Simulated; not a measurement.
**GaH+ (doublet): inputs that go wrong**

3 inputs are run for GaH+ (doublet) as typed; the log has to tell whether the result can be used and what must change.

Program: an electronic-structure code, Gaussian basis. Level of theory: the settings change from run to run. These are calculated values, not measurements.

17 further runs of the same task are left out: 4 for a known fault of the program, 6 that didn't finish, 7 set aside as unsound or not needed. Runs told in other sessions of the task aren't counted.

### Step 1. What is computed

The geometry is a PBE0/def2-TZVP stationary point (not a proven minimum) of the parent state, kept for this charge and spin. No spin-orbit coupling is included. The filled d shell of Ga may be among the frozen orbitals whatever the setting's name suggests.

2 atoms, charge 1, spin multiplicity 2.

Atoms are counted from 1 here; the program's logs count them from 0.

Bond lengths: Ga1–H2 1.607 Å.

### Step 2. Try 1

Contents of in.yaml:

```yaml
crystal:
  periodic: [false, false, false]
  atoms:
    - {symbol: Ga, position_ang: [0.000000, 0.000000, 0.000000]}
    - {symbol: H, position_ang: [0.000000, 0.000000, 1.606800]}
basis:
  gaussian: {orbitals: "6-31G*"}
total_charge: 1
magnetization: {spin_polarized: false, initial_magnetization: 1}
correlation: {method: mp2, frozen_orbitals: {Ga: 0}}
output: {forces: true}
```

On the command line:

```sh
$ dft run in.yaml --threads 1 --pin off --events-out ev --progress --plain --max-ram 2393MiB
```

Log:

```text
Functional definition: HF
  name "HF"
  cite "Fock, Z. Phys. 61, 126 (1930) doi:10.1007/BF01340294"
  parent pbe
  exchange = exact_x
  correlation = 0
Error: "frozen_orbitals" has no count for H
```

Run time: 0.03 s. Hardware: 1 thread of Arm Neoverse V2, shared host.

Diagnosis: The run was refused. The frozen-orbital counts are incomplete or too large. To mend it, leave frozen_orbitals out, or give each element a count that its core has.

### Step 3. Try 2

Contents of in.yaml:

```yaml
crystal:
  periodic: [false, false, false]
  atoms:
    - {symbol: Ga, position_ang: [0.000000, 0.000000, 0.000000]}
    - {symbol: H, position_ang: [0.000000, 0.000000, 1.606800]}
basis:
  gaussian: {orbitals: cc-pVDZ}
total_charge: 1
magnetization: {spin_polarized: false, initial_magnetization: 1}
hamiltonian: {xc: pbe0}
correlation: {method: sc_nevpt2, electrons: valence, active_space: {window: {electrons: 3, orbitals: 3}}}
```

The command is unchanged.

Log:

```text
Error: invalid value for `correlation.active_space`: it starts from restricted Hartree–Fock orbitals; set hamiltonian.xc: hf without magnetization.spin_polarized
```

Wall time 0.03 s (1 thread of Arm Neoverse V2, shared host).

What is wrong: The run was refused. An active space is asked on a functional's orbitals. To mend it, start from Hartree-Fock.

### Step 4. Try 3

Contents of in.yaml:

```yaml
crystal:
  periodic: [false, false, false]
  atoms:
    - {symbol: Ga, position_ang: [0.000000, 0.000000, 0.000000]}
    - {symbol: H, position_ang: [0.000000, 0.000000, 1.606800]}
basis:
  gaussian: {orbitals: x2c-TZVPPall}
total_charge: 1
magnetization: {spin_polarized: false, initial_magnetization: 1}
hamiltonian: {xc: pbe0}
correlation: {method: fic_mrcisd_q, electrons: outside_noble_gas, active_space: {window: {electrons: 3, orbitals: 3}}}
```

Launched as before.

Log:

```text
Error: invalid value for `correlation.active_space`: it starts from restricted Hartree–Fock orbitals; set hamiltonian.xc: hf without magnetization.spin_polarized
```

Wall time 0.03 s (1 thread of Arm Neoverse V2, shared host).

What is wrong: The run was refused. An active space is asked on a functional's orbitals. Cure: start from Hartree-Fock.

### Step 5. Summary

```
try                       level    ended                                                  cause    time
  1          MP2 on ROHF/6-31G*  refused  the frozen-orbital counts are incomplete or too large  0.03 s
  2         NEVPT2(3,3)/cc-pVDZ  refused    an active space is asked on a functional's orbitals  0.03 s
  3  MRCISD+Q(3,3)/x2c-TZVPPall  refused    an active space is asked on a functional's orbitals  0.03 s
```

3 refused.
